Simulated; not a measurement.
# Rb2CoF6: a trial structure relaxed, part 2 of 3

Where does Rb2CoF6 go from the start given, structure listed in a database for this formula (I4/mmm, No. 139)?

DFT PBE, scalar-relativistic, plane waves, PAW. The steps go on from the part before.

## 3. The relaxation (candidate A)

input.yaml reads:

```yaml
crystal:
  lattice:
    - [-2.9399019214, 2.9399019214, 4.2778938132]
    - [2.9399019214, -2.9399019214, 4.2778938132]
    - [2.9399019214, 2.9399019214, -4.2778938132]
  atoms:
    - { symbol: Rb, position: [0.75, 0.25, 0.5] }
    - { symbol: Rb, position: [0.25, 0.75, 0.5] }
    - { symbol: Co, position: [0.0, 0.0, 0.0], spin: 0.82 }
    - { symbol: F, position: [0.78614708, 0.21385292, 0.0] }
    - { symbol: F, position: [0.21385292, 0.21385292, 0.42770584] }
    - { symbol: F, position: [0.78614708, 0.78614708, 0.57229416] }
    - { symbol: F, position: [0.21385292, 0.78614708, 0.0] }
    - { symbol: F, position: [0.2127745, 0.2127745, 0.0] }
    - { symbol: F, position: [0.7872255, 0.7872255, 0.0] }
basis:
  ecutwfc: 420
kpoints:
  mp_grid: { grid: [10, 10, 10] }
hamiltonian:
  xc: pbe
scf:
  occupations: { method: gaussian, width: 0.1 }
output:
  forces: true
  stress: true
  eigenvalues: true
  populations: true
magnetization:
  spin_polarized: true
relax:
  adjacent_minimum: "off"
  f_tol: 0.01
  max_steps: 80
  cell: { stress_tol: 0.05 }
```

On the command line:

```console
> dft run input.yaml --threads 1 --pin off --max-ram 2560MiB --backend cpu --events-out ev --progress --plain --runs-dir out
```

The log of the run:

```text
Warning: RAYON_NUM_THREADS=1 ignored (pool sized by the plan → 1); use --threads N
Engine: dft, aarch64-unknown-linux-gnu
Pseudopotentials: kind: paw
Pseudopotential: Rb, paw, valence charge 9, recommended cutoff 420 eV (normal), Rb.paw
Pseudopotential: Co, paw, valence charge 17, recommended cutoff 420 eV (normal), Co.paw
Pseudopotential: F, paw, valence charge 7, recommended cutoff 420 eV (normal), F.paw
Functional definition: PBE
  parameter kappa = 0.804
  parameter beta = 0.06672455060314922
  exchange = pbe_x(kappa = kappa, mu = beta*pi^2/3)
  correlation = pbe_c(beta = beta)
Crystal: 9 atoms, lattice volume = 147.896 Å³
Basis set: ecut = 420 eV, 2815 PW (Γ), exchange–correlation on 80×80×80 points (8 copies of the dense FFT grid, shifted against one another)
Bands: 48, of which v1, the nominal top of the filled ones, is band 39 counted from 1 (38 counted from 0)
Symmetry: 16 space group operations
Space group: I4/mmm (ITA 139), of the structure as read, at distance tolerance 5.3e-5 Å
Magnetic group: BNS 139.531 (UNI 1191), of the structure as read, at distance tolerance 5.3e-5 Å
k-points: 102 of 1000
Non-local potential: Rb, projectors of the file, l = 0: 3, l = 1: 2, l = 2: 2
Non-local potential: Co, projectors of the file, l = 0: 3, l = 1: 2, l = 2: 3, l = 3: 1
Non-local potential: F, projectors of the file, l = 0: 2, l = 1: 2, l = 2: 1
PAW form: soft (Blöchl's): semilocal exchange-correlation on the pseudo side does not see the compensation charge
PAW one-centre angular grid: Rb, 110 points (default); XC on 64 Gauss nodes
PAW one-centre angular grid: Co, 590 points (default); XC on 64 Gauss nodes
PAW one-centre angular grid: F, 110 points (default); XC on 64 Gauss nodes
Initial density: superposition of atomic densities (chi_scale 0.1, normalization cell, long waves kept (reshape's long-wave potential 0.00 eV rms))
Starting moments: Σ|m| = 0.82 μB on 1 of 9 sites
Initial wavefunctions: pseudopotential atomic-orbital guess
Functional: x = pbe(κ = 0.804, μ = 0.2195149727645171), c = pbe(β = 0.06672455060314922)
SCF iter   1: F=—  HF=-16520.723425 eV  |F-HF|=—  |Δ(HF+E_count)|=         —  Δρ=1.11e-1 (↑1.07e-1 ↓1.11e-1)  dr2=5.57e1  dr2_m=6.82e-2  M=0.938 μB ∫|m|=1.064 μB  β_m=0.30  ethr=3.10e-3  ⟨swp⟩=6.9  Hψ=45153  notcnv=0  defer=156
Mixer restart at iter 1: flushing history
preconditioner: auto → Kerker (q_TF=auto, 2.447 Å⁻¹)  [metal: Δε(μ)=0.002 eV  Ē_g=13.594 eV  σ=0.100 eV  W_gap=0.01  n_scr=26 (ndim 8)  ℏωp=24.6 eV  f_vac=0.079  D(μ)=12.73/eV (n_scr^D=168)]
spin=Collinear: Kerker preconditioning applied to the charge; magnetization (m = ρ↑ − ρ↓) channel mixes plain (no charge-response kernel on spin).
SCF iter   2: F=—  HF=-16517.606048 eV  |F-HF|=—  |Δ(HF+E_count)|=    3.12e0  Δρ=3.12e-2 (↑3.12e-2 ↓2.95e-2)  dr2=6.03e0  dr2_m=4.82e-2  M=1.000 μB ∫|m|=1.064 μB  β_m=0.33  ethr=3.10e-3  ⟨swp⟩=3.7  Hψ=24162  notcnv=0  defer=364
SCF iter   3: F=—  HF=-16516.330634 eV  |F-HF|=—  |Δ(HF+E_count)|=    1.28e0  Δρ=1.99e-2 (↑1.99e-2 ↓1.94e-2)  dr2=2.92e0  dr2_m=2.74e-2  M=1.000 μB ∫|m|=1.069 μB  β_m=0.59  ethr=3.10e-3  ⟨swp⟩=3.0  Hψ=17096  notcnv=0  defer=363
SCF iter   4: F=—  HF=-16515.306900 eV  |F-HF|=—  |Δ(HF+E_count)|=    1.02e0  Δρ=1.33e-2 (↑1.18e-2 ↓1.33e-2)  dr2=9.44e-1  dr2_m=2.01e-3  M=1.000 μB ∫|m|=1.071 μB  β_m=0.68  ethr=3.10e-3  ⟨swp⟩=3.1  Hψ=19552  notcnv=0  defer=358
SCF iter   5: F=—  HF=-16515.140858 eV  |F-HF|=—  |Δ(HF+E_count)|=   1.66e-1  Δρ=5.97e-3 (↑4.87e-3 ↓5.97e-3)  dr2=2.59e-1  dr2_m=2.37e-3  M=1.000 μB ∫|m|=1.080 μB  β_m=0.83  ethr=1.23e-3  ⟨swp⟩=3.5  Hψ=18182  notcnv=0  defer=361
SCF iter   6: F=—  HF=-16515.097404 eV  |F-HF|=—  |Δ(HF+E_count)|=         —  Δρ=5.45e-3 (↑5.17e-3 ↓5.45e-3)  dr2=1.22e-1  dr2_m=1.62e-4  M=1.000 μB ∫|m|=1.086 μB  β_m=0.83  ethr=3.36e-4  ⟨swp⟩=2.7  Hψ=17504  notcnv=0  defer=361
Mixer restart at iter 6: flushing history
SCF iter   7: F=—  HF=-16515.115820 eV  |F-HF|=—  |Δ(HF+E_count)|=   1.84e-2  Δρ=4.74e-3 (↑4.62e-3 ↓4.74e-3)  dr2=8.24e-2  dr2_m=7.46e-4  M=1.000 μB ∫|m|=1.086 μB  β_m=0.67  ethr=1.58e-4  ⟨swp⟩=2.1  Hψ=20570  notcnv=0  defer=353
SCF iter   8: F=—  HF=-16515.100218 eV  |F-HF|=—  |Δ(HF+E_count)|=   1.56e-2  Δρ=2.07e-3 (↑1.84e-3 ↓2.07e-3)  dr2=3.06e-2  dr2_m=7.76e-5  M=1.000 μB ∫|m|=1.087 μB  β_m=0.81  ethr=1.07e-4  ⟨swp⟩=2.0  Hψ=18251  notcnv=0  defer=350
SCF iter   9: F=—  HF=-16515.102205 eV  |F-HF|=—  |Δ(HF+E_count)|=   1.99e-3  Δρ=1.96e-3 (↑1.56e-3 ↓1.96e-3)  dr2=1.47e-2  dr2_m=1.79e-4  M=1.000 μB ∫|m|=1.087 μB  β_m=0.71  ethr=3.98e-5  ⟨swp⟩=2.1  Hψ=19626  notcnv=0  defer=357
SCF iter  10: F=—  HF=-16515.101755 eV  |F-HF|=—  |Δ(HF+E_count)|=   4.51e-4  Δρ=9.67e-4 (↑8.64e-4 ↓9.67e-4)  dr2=5.33e-3  dr2_m=7.53e-6  M=1.000 μB ∫|m|=1.087 μB  β_m=0.85  ethr=1.91e-5  ⟨swp⟩=2.5  Hψ=14362  notcnv=0  defer=358
SCF iter  11: F=—  HF=-16515.102324 eV  |F-HF|=—  |Δ(HF+E_count)|=   5.70e-4  Δρ=4.16e-4 (↑2.71e-4 ↓4.16e-4)  dr2=5.28e-4  dr2_m=2.36e-5  M=1.000 μB ∫|m|=1.087 μB  β_m=0.93  ethr=6.93e-6  ⟨swp⟩=2.0  Hψ=17280  notcnv=0  defer=358
SCF iter  12: F=—  HF=-16515.102535 eV  |F-HF|=—  |Δ(HF+E_count)|=   2.10e-4  Δρ=2.98e-4 (↑1.54e-4 ↓2.98e-4)  dr2=1.82e-4  dr2_m=1.97e-5  M=1.000 μB ∫|m|=1.087 μB  β_m=0.96  ethr=6.86e-7  ⟨swp⟩=2.3  Hψ=15254  notcnv=0  defer=358
SCF iter  13: F=—  HF=-16515.102549 eV  |F-HF|=—  |Δ(HF+E_count)|=   1.41e-5  Δρ=1.95e-4 (↑1.14e-4 ↓1.95e-4)  dr2=5.68e-5  dr2_m=8.39e-6  M=1.000 μB ∫|m|=1.086 μB  β_m=0.96  ethr=2.36e-7  ⟨swp⟩=2.0  Hψ=17741  notcnv=0  defer=358
SCF iter  14: F=—  HF=-16515.102164 eV  |F-HF|=—  |Δ(HF+E_count)|=   3.85e-4  Δρ=8.11e-5 (↑5.37e-5 ↓8.11e-5)  dr2=2.23e-5  dr2_m=4.67e-7  M=1.000 μB ∫|m|=1.086 μB  β_m=0.98  ethr=7.38e-8  ⟨swp⟩=2.5  Hψ=17669  notcnv=0  defer=358
SCF iter  15: F=—  HF=-16515.102165 eV  |F-HF|=—  |Δ(HF+E_count)|=   5.83e-7  Δρ=2.48e-5 (↑1.43e-5 ↓2.48e-5)  dr2=2.94e-6  dr2_m=1.25e-7  M=1.000 μB ∫|m|=1.086 μB  β_m=0.99  ethr=2.90e-8  ⟨swp⟩=2.0  Hψ=13678  notcnv=0  defer=358
SCF iter  16: F=—  HF=-16515.102164 eV  |F-HF|=—  |Δ(HF+E_count)|=   1.87e-7  Δρ=1.21e-5 (↑4.73e-6 ↓1.21e-5)  dr2=2.36e-7  dr2_m=4.12e-8  M=1.000 μB ∫|m|=1.086 μB  β_m=0.99  ethr=3.82e-9  ⟨swp⟩=2.0  Hψ=17396  notcnv=0  defer=358
SCF iter  17: F=—  HF=-16515.102165 eV  |F-HF|=—  |Δ(HF+E_count)|=   1.97e-7  Δρ=9.95e-6 (↑9.25e-6 ↓9.95e-6)  dr2=3.77e-7  dr2_m=8.76e-10  M=1.000 μB ∫|m|=1.086 μB  β_m=0.99  ethr=3.06e-10  ⟨swp⟩=2.0  Hψ=17748  notcnv=0  defer=358
SCF iter  18: F=—  HF=-16515.102165 eV  |F-HF|=—  |Δ(HF+E_count)|=   4.91e-8  Δρ=4.35e-6 (↑2.63e-6 ↓4.35e-6)  dr2=4.38e-8  dr2_m=3.89e-9  M=1.000 μB ∫|m|=1.086 μB  β_m=1.00  ethr=3.06e-10  ⟨swp⟩=2.0  Hψ=17748  notcnv=0  defer=358
SCF iter  19: F=-16515.102165 eV  HF=-16515.102165 eV  |F-HF|=7.20e-9  |Δ(HF+E_count)|=   1.14e-8  Δρ=1.81e-6 (↑1.34e-6 ↓1.81e-6)  dr2=1.20e-8  dr2_m=4.11e-10  M=1.000 μB ∫|m|=1.086 μB  ethr=5.69e-11  ⟨swp⟩=11.7  Hψ=41283  notcnv=0
SCF 1 converged in 19 iterations: F = -16515.102165 eV  dr2 = 1.20e-8
relax step   1: F+E_penalty+E_count = -16515.10216463 eV  Δ(F+E_penalty+E_count) = +0.000e0 eV  max|allowed force component| = 3.487e-1 eV/Å  Δτ_max = 0.0000 Å  P = +3.282 GPa  Ω = 147.896 Å³  (19 SCF iters, dr2 threshold 1.00e-7 eV, accepted)
[... from here on, the SCF cycles and remarks between the steps are left out ...]
relax step   2: F+E_penalty+E_count = -16515.07751195 eV  Δ(F+E_penalty+E_count) = +2.465e-2 eV  max|allowed force component| = 2.814e-1 eV/Å  Δτ_max = 0.0634 Å  P = -0.439 GPa  Ω = 164.966 Å³  energy of the carried Pulay correction = -5.288e-2 eV  (11 SCF iters, dr2 threshold 9.00e-7 eV, accepted)
relax step   3: F+E_penalty+E_count = -16515.14706727 eV  Δ(F+E_penalty+E_count) = -6.956e-2 eV  max|allowed force component| = 1.586e-1 eV/Å  Δτ_max = 0.0331 Å  P = +0.498 GPa  Ω = 157.395 Å³  energy of the carried Pulay correction = -3.016e-2 eV  (12 SCF iters, dr2 threshold 9.00e-7 eV, accepted)
relax step   4: F+E_penalty+E_count = -16515.15284019 eV  Δ(F+E_penalty+E_count) = -5.773e-3 eV  max|allowed force component| = 5.389e-2 eV/Å  Δτ_max = 0.0081 Å  P = +0.143 GPa  Ω = 157.118 Å³  energy of the carried Pulay correction = -2.930e-2 eV  (14 SCF iters, dr2 threshold 9.00e-7 eV, accepted)
relax step   5: F+E_penalty+E_count = -16515.15407743 eV  Δ(F+E_penalty+E_count) = -1.237e-3 eV  max|allowed force component| = 4.261e-2 eV/Å  Δτ_max = 0.0031 Å  P = -0.033 GPa  Ω = 157.174 Å³  energy of the carried Pulay correction = -2.948e-2 eV  (11 SCF iters, dr2 threshold 2.75e-7 eV, accepted)
relax step   6: F+E_penalty+E_count = -16515.15422393 eV  Δ(F+E_penalty+E_count) = -1.465e-4 eV  max|allowed force component| = 7.982e-3 eV/Å  Δτ_max = 0.0014 Å  P = +0.013 GPa  Ω = 157.233 Å³  energy of the carried Pulay correction = -2.966e-2 eV  (11 SCF iters, dr2 threshold 1.13e-7 eV, accepted)
relax step   7: F+E_penalty+E_count = -16515.20004475 eV  Δ(F+E_penalty+E_count) = -4.582e-2 eV  max|allowed force component| = 8.215e-3 eV/Å  Δτ_max = 0.0000 Å  P = +0.588 GPa  Ω = 157.233 Å³  stress off target by 6.43e-1 GPa  SCF on the basis re-selected at this cell (its energy is not comparable with the rows above)  (14 SCF iters)
relax step   8: F+E_penalty+E_count = -16515.19808114 eV  Δ(F+E_penalty+E_count) = +1.964e-3 eV  max|allowed force component| = 1.626e-3 eV/Å  Δτ_max = 0.0121 Å  P = +0.217 GPa  Ω = 159.929 Å³  energy of the carried Pulay correction = -8.958e-3 eV  (10 SCF iters, dr2 threshold 9.00e-7 eV, accepted)
relax step   9: F+E_penalty+E_count = -16515.19497490 eV  Δ(F+E_penalty+E_count) = +3.106e-3 eV  max|allowed force component| = 2.329e-3 eV/Å  Δτ_max = 0.0048 Å  P = +0.059 GPa  Ω = 161.059 Å³  energy of the carried Pulay correction = -1.308e-2 eV  (10 SCF iters, dr2 threshold 1.40e-7 eV, accepted)
relax step  10: F+E_penalty+E_count = -16515.19311148 eV  Δ(F+E_penalty+E_count) = +1.863e-3 eV  max|allowed force component| = 2.567e-4 eV/Å  Δτ_max = 0.0019 Å  P = +0.002 GPa  Ω = 161.577 Å³  energy of the carried Pulay correction = -1.506e-2 eV  (9 SCF iters, dr2 threshold 8.87e-9 eV, accepted)
relax step  11: F+E_penalty+E_count = -16515.20936013 eV  Δ(F+E_penalty+E_count) = -1.625e-2 eV  max|allowed force component| = 6.478e-4 eV/Å  Δτ_max = 0.0000 Å  P = +0.079 GPa  Ω = 161.577 Å³  stress off target by 1.08e-1 GPa  SCF on the basis re-selected at this cell (its energy is not comparable with the rows above)  (14 SCF iters)
relax step  12: F+E_penalty+E_count = -16515.20777991 eV  Δ(F+E_penalty+E_count) = +1.580e-3 eV  max|allowed force component| = 2.474e-3 eV/Å  Δτ_max = 0.0036 Å  P = -0.002 GPa  Ω = 162.183 Å³  energy of the carried Pulay correction = -1.869e-3 eV  (11 SCF iters, dr2 threshold 2.93e-8 eV, accepted)
relax step  13: F+E_penalty+E_count = -16515.20967864 eV  Δ(F+E_penalty+E_count) = -1.899e-3 eV  max|allowed force component| = 2.590e-3 eV/Å  Δτ_max = 0.0000 Å  P = +0.005 GPa  Ω = 162.183 Å³  stress off target by 2.58e-2 GPa  SCF on the basis re-selected at this cell (its energy is not comparable with the rows above)  (11 SCF iters)
basis re-selected at this cell: Δ(F+E_penalty+E_count) = -1.899e-3 eV, ΔP = +0.007 GPa vs the last step (what re-selecting the basis moved, of the pressure what is left beyond the Pulay correction that the steps carried, after the strain that the cell walked since its last selection, with what the two solves' SCF thresholds leave and, on support functions, any second-order correction that the steps lacked; it is no measure of the basis error at this ecutwfc). This SCF's stress stands 2.58e-2 GPa from its target on what of the cell is left free (relax.cell.stress_tol is 5.00e-2 GPa) and its largest allowed force component is 2.59e-3 eV/Å (relax.f_tol is 1.00e-2 eV/Å): within both
SCF converged after 11 iterations
Magnetization: 1.0000 μB (39.0000 up, 38.0000 down)
Absolute magnetization: 1.0857 μB (∫|ρ↑−ρ↓|, with the PAW one-centre terms)
Spin contamination: 0.0045 ħ² per cell (⟨S²⟩ above its minimum at these occupations)
Per-site moments (μB) at R_I (Å): [(0.001450106034888149, 1.2692147445643764), (0.0014501060348878995, 1.2692147445643764), (0.7499963887766663, 0.7470819795585626), (0.02670566439355445, 0.7470819795585628), (0.02670566439355461, 0.7470819795585629), (0.02670566439355458, 0.7470819795585626), (0.026705664393554457, 0.7470819795585628), (0.0243943203168234, 0.7477886251728827), (0.024394320316823325, 0.7477886251728827)]
Free energy (F): -16515.209679 eV
Harris-Foulkes:  -16515.209679 eV  (|F-HF|=1.46e-11)
Internal energy: -16515.138159 eV  (E = F + TS)
E sigma→0 (E₀):  -16515.173919 eV
Entropy (-TS):   -0.071520 eV (-7.947 meV/atom)
Fermi energy:    2.054327 eV
--- Per-component energies (eV) ---
  E_band       = -957.618331
  E_kinetic    = 2066.687853
  E_local      = -11380.458668  (includes V_loc(G=0)·N_el)
  E_nonlocal   = 1230.396284
  E_hartree    = 4575.812469
  E_xc         = -897.965319
  E_vxc        = -1091.130288  (∫ρ·V_xc dr)
  E_paw        = -7940.814185  (= ΣΔE_a)
  E_vpaw       = -934.751267  (= ΣTr[D̂ρ^β])
  E_aug_tail   = 0.012675  (compensation charges beyond the density's cutoff)
  E_ewald      = -4168.809267
  E_smearing   = -0.071520  (= −TS)
  E_closure    = 0.000000  (closes the sum)
  Σ components = -16515.209679   (vs F -16515.209679, Δ=0.00e0)
--- Forces (eV/Å), atoms counted from 1 ---
  atom   1  Rb     0.00000000     0.00000000     0.00000000
  atom   2  Rb     0.00000000     0.00000000     0.00000000
  atom   3  Co     0.00000000     0.00000000     0.00000000
  atom   4  F     -0.00207429     0.00207429     0.00000000
  atom   5  F     -0.00207429    -0.00207429     0.00000000
  atom   6  F      0.00207429     0.00207429     0.00000000
  atom   7  F      0.00207429    -0.00207429     0.00000000
  atom   8  F     -0.00000000    -0.00000000    -0.00259020
  atom   9  F      0.00000000     0.00000000     0.00259020
  max |Σ_I F_I| component: 8.67e-19 eV/Å
--- Stress (GPa, compression-positive) ---
        0.019978       0.000000       0.000000
        0.000000       0.019978       0.000000
       -0.000000      -0.000000      -0.025790
  P = ⅓ Tr σ = 0.0047 GPa (0.047 kbar)
--- Band table (eV; the first three rows and the last of 204) ---
  k-point 0 ↑: bands = ["-94.5226", "-57.7355", "-57.7355", "-57.6910", "-21.8362", "-21.7632", "-19.9795", "-19.3769", "-19.3769", "-19.3633", "-19.3121", "-19.3030", "-6.1251", "-6.1251", "-6.1187", "-5.8875", "-5.8835", "-5.8835", "-3.0637", "-3.0200", "-3.0038", "-2.3044", "-2.2776", "-2.2776", "-1.7410", "-1.7410", "-1.7356", "-0.2593", "-0.2565", "-0.2565", "-0.0761", "-0.0761", "-0.0745", "0.3566", "0.3613", "0.3613", "1.2499", "1.2822", "1.2822", "3.6585", "3.6617", "7.8740", "10.4036", "10.4210", "11.0886", "11.0957", "11.0957", "13.1909"]
[... 3 lines left out ...]
--- Relaxed structure (10 steps of the walk, 10 accepted, 3 SCFs on fresh bases) ---
  F+E_penalty+E_count = -16515.20967864 eV   max|allowed force component| = 2.590e-3 eV/Å   (the final SCF, on the basis selected at the relaxed cell)
  cell:  # Å, volume = 162.1827 Å³
    - [-3.055994999122954, 3.055994999122954, 4.341494109717605]
    - [3.055994999122954, -3.055994999122954, 4.341494109717605]
    - [3.055994999122954, 3.055994999122954, -4.341494109717605]
  atoms:
    - { symbol: Rb, position: [0.75, 0.25000000000000006, 0.5] }
    - { symbol: Rb, position: [0.25000000000000006, 0.75, 0.5] }
    - { symbol: Co, position: [8.773212080007359e-20, 3.294935048600596e-19, -1.5161307135965167e-19] }
    - { symbol: F, position: [0.7904697769665605, 0.2095302230334395, 0.0] }
    - { symbol: F, position: [0.20953022303343957, 0.20953022303343957, 0.41906044606687914] }
    - { symbol: F, position: [0.7904697769665605, 0.7904697769665605, 0.580939553933121] }
    - { symbol: F, position: [0.2095302230334395, 0.7904697769665605, 0.0] }
    - { symbol: F, position: [0.20877846009883622, 0.20877846009883622, -1.516130713596518e-19] }
    - { symbol: F, position: [0.7912215399011638, 0.7912215399011638, -1.516130713596518e-19] }
--- Löwdin populations: 9 sites ---
  site symbol       q [e]    m [muB]
     0     Rb      8.1478     0.0008
     1     Rb      8.1478     0.0008
     2     Co     15.4789     0.7774
     3      F      7.4990     0.0368
     4      F      7.4990     0.0368
     5      F      7.4990     0.0368
     6      F      7.4990     0.0368
     7      F      7.5016     0.0338
     8      F      7.5016     0.0338
  spilling = 0.002937 (of n_electrons = 77.000000)
```

Wall time 26 min (1 thread of Arm Neoverse V2, shared host); peak memory 1.2 GiB.

The steps of the relaxation:

| step | E - E(step 1) (eV/cell) | largest force component (eV/Å) | pressure (GPa) | volume (Å³) |
| --- | --- | --- | --- | --- |
| 1 | 0.0000 | 0.3487 | 3.28 | 147.90 |
| 2 | 0.0247 | 0.2814 | -0.44 | 164.97 |
| 3 | -0.0449 | 0.1586 | 0.50 | 157.40 |
| 4 | -0.0507 | 0.0539 | 0.14 | 157.12 |
| 5 | -0.0519 | 0.0426 | -0.03 | 157.17 |
| 6 | -0.0521 | 0.0080 | 0.01 | 157.23 |
| 7 | -0.0979 | 0.0082 | 0.59 | 157.23 |
| 8 | -0.0959 | 0.0016 | 0.22 | 159.93 |
| 9 | -0.0928 | 0.0023 | 0.06 | 161.06 |
| 10 | -0.0909 | 0.0003 | 0.00 | 161.58 |
| 11 | -0.1072 | 0.0006 | 0.08 | 161.58 |
| 12 | -0.1056 | 0.0025 | 0.00 | 162.18 |
| 13 | -0.1075 | 0.0026 | 0.00 | 162.18 |

Step 1 is the start. Steps 7, 11, 13 each repeat the geometry before them on a plane-wave basis chosen anew, so the energy can jump there without any move. The walk judges its steps with a correction for the finite basis (Pulay term) that this column leaves out, so accepted steps can climb here and lower ones be refused.

Lengths and angles in the start's conventional setting:

|  | before | after | change |
| --- | --- | --- | --- |
| a (Å) | 5.880 | 6.112 | +3.9 % |
| b (Å) | 5.880 | 6.112 | +3.9 % |
| c (Å) | 8.556 | 8.683 | +1.5 % |
| volume (Å³/atom) | 16.43 | 18.02 | +9.7 % |
| shortest distance (Å) | 1.778 | 1.811 | +1.8 % |
| space group (0.01 Å) | I4/mmm | I4/mmm | same |

Forces and stress were held to the start's 16 operations: a distortion of lower symmetry was not tested.

By site:

```csv
atom,moment in the atom's sphere (μB),Löwdin electrons
Rb1,0.00,8.15
Rb2,0.00,8.15
Co3,0.75,15.48
F4,0.03,7.50
F5,0.03,7.50
F6,0.03,7.50
F7,0.03,7.50
F8,0.02,7.50
F9,0.02,7.50
```

The Löwdin counts miss 0.23 of the 77 electrons, which the atomic orbitals do not span, so they are no charges.

(Part 2 of 3 ends here.)
